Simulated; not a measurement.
**Molecular dynamics of Ca2P2H9O12, charge -1**

Input:

```yaml
accuracy: low
crystal:
  lattice:
    - [3.226757, -7.715484, 0.0]
    - [3.226757, 7.715484, 0.0]
    - [-2.849729, 0.0, 5.186272]
  atoms:
    - { symbol: Ca, position: [0.9228, 0.5772, 0.75] }
    - { symbol: Ca, position: [0.5772, 0.9228, 0.25] }
    - { symbol: H, position: [0.7033, 0.3643, 0.132] }
    - { symbol: H, position: [0.3643, 0.7033, 0.632] }
    - { symbol: H, position: [0.0014, 0.9796, 0.1066] }
    - { symbol: H, position: [0.9796, 0.0014, 0.6066] }
    - { symbol: H, position: [0.073, 0.8962, 0.2788] }
    - { symbol: H, position: [0.8962, 0.073, 0.7788] }
    - { symbol: H, position: [0.5065, 0.5277, 0.5052] }
    - { symbol: H, position: [0.4217, 0.2879, 0.3548] }
    - { symbol: H, position: [0.2879, 0.4217, 0.8548] }
    - { symbol: P, position: [0.4055, 0.0505, 0.7377] }
    - { symbol: P, position: [0.0505, 0.4055, 0.2377] }
    - { symbol: O, position: [0.5956, 0.3312, 0.9736] }
    - { symbol: O, position: [0.3312, 0.5956, 0.4736] }
    - { symbol: O, position: [0.5398, 0.1036, 0.5663] }
    - { symbol: O, position: [0.1036, 0.5398, 0.0663] }
    - { symbol: O, position: [0.1476, 0.9342, 0.60414] }
    - { symbol: O, position: [0.9342, 0.1476, 0.10414] }
    - { symbol: O, position: [0.3813, 0.8871, 0.8547] }
    - { symbol: O, position: [0.8871, 0.3813, 0.3547] }
    - { symbol: O, position: [0.0596, 0.9108, 0.1187] }
    - { symbol: O, position: [0.9108, 0.0596, 0.6187] }
    - { symbol: O, position: [0.5677, 0.4599, 0.4879] }
    - { symbol: O, position: [0.4599, 0.5677, 0.9879] }
total_charge: -1
basis:
  ecutwfc: 420.0
kpoints:
  mp_grid: { grid: [2, 2, 2] }
hamiltonian:
  xc: pbe
  dispersion: d3bj
scf:
  occupations: { method: fermi_dirac, width: 0.05 }
  lower_state_search: "off"
md:
  timestep: 0.5
  n_steps: 60
  ensemble: nvt_langevin
  temperature: 900.0
  initial_velocities: maxwell_boltzmann
  seed: 405121
  friction: 0.02
```

Run as:

```bash
$ dft run input.yaml --threads 1 --pin off --max-ram 3072MiB --backend cpu --events-out ev --progress --plain --runs-dir out
```

It starts from an unrelaxed structure (largest force component 1.33 eV/Å).

Output, in part (step lines):

```
md step     0: t =     0.00 fs  T =   864.0 K  F+E_penalty+E_count = -12108.97501243 eV  E_kin = 2.792016 eV  (11 SCF iters)
[... lines left out ...]
```

The steps, from the saved trajectory:

```
time (fs)  T (K)  potential energy less start (eV)
      0.0    864                             0.000
      1.0    824                             0.162
      2.0    768                             0.342
      3.0    732                             0.409
      4.0    685                             0.494
      5.0    682                             0.634
      6.0    610                             0.775
      7.0    605                             0.879
      8.0    646                             0.858
      9.0    719                             0.784
     10.0    624                             0.818
     11.0    570                             0.985
     12.0    517                             1.087
     13.0    560                             1.030
     14.0    572                             1.017
     15.0    552                             1.116
     16.0    530                             1.174
     17.0    547                             1.078
     18.0    600                             0.937
     19.0    631                             0.768
     20.0    670                             0.673
     21.0    687                             0.740
     22.0    664                             0.752
     23.0    711                             0.652
     24.0    680                             0.615
     25.0    706                             0.644
     26.0    757                             0.743
     27.0    700                             0.880
     28.0    735                             0.931
     29.0    720                             0.879
     30.0    711                             0.938
```

All steps were run. The mean temperature of the second half is 26 % below the set value. A run of 0.03 ps of so small a system gives no equilibrium averages. Limits of this set-up: coarse k mesh, low accuracy level, charged cell in a uniform background, uncorrected.

Mean squared displacements from the first frame to the last, about the centre of mass: Ca 0.07 Å², H 0.33 Å², P 0.02 Å², O 0.04 Å².

Last frame:

```xyz
25
Lattice="3.2268 -7.7155 0.0000 3.2268 7.7155 0.0000 -2.8497 0.0000 5.1863" Properties=species:S:1:pos:R:3
Ca 2.729 -2.768 3.963
Ca 4.046 2.590 0.991
H 3.088 -2.842 0.468
H 1.309 2.340 3.448
H 2.767 7.345 0.424
H 1.363 -7.244 3.110
H 2.464 6.325 1.669
H 0.922 -6.250 4.222
H 2.168 -0.135 3.421
H 2.370 -0.644 1.947
H -0.252 0.715 4.780
P -0.744 -2.620 3.783
P 0.804 2.649 1.331
O 0.067 -2.034 5.103
O 1.655 2.046 2.622
O 0.425 -3.295 3.078
O 1.858 3.382 0.451
O 1.675 6.214 3.096
O 3.276 -6.232 0.614
O 1.538 4.139 4.433
O 3.012 -4.061 1.851
O 2.647 6.391 0.669
O 1.118 -6.301 3.280
O 2.032 -0.910 2.804
O 0.685 0.883 5.135
```

Time of the run: 13 min on 1 thread of Arm Neoverse N1, on a shared host, peak memory 0.64 GiB.
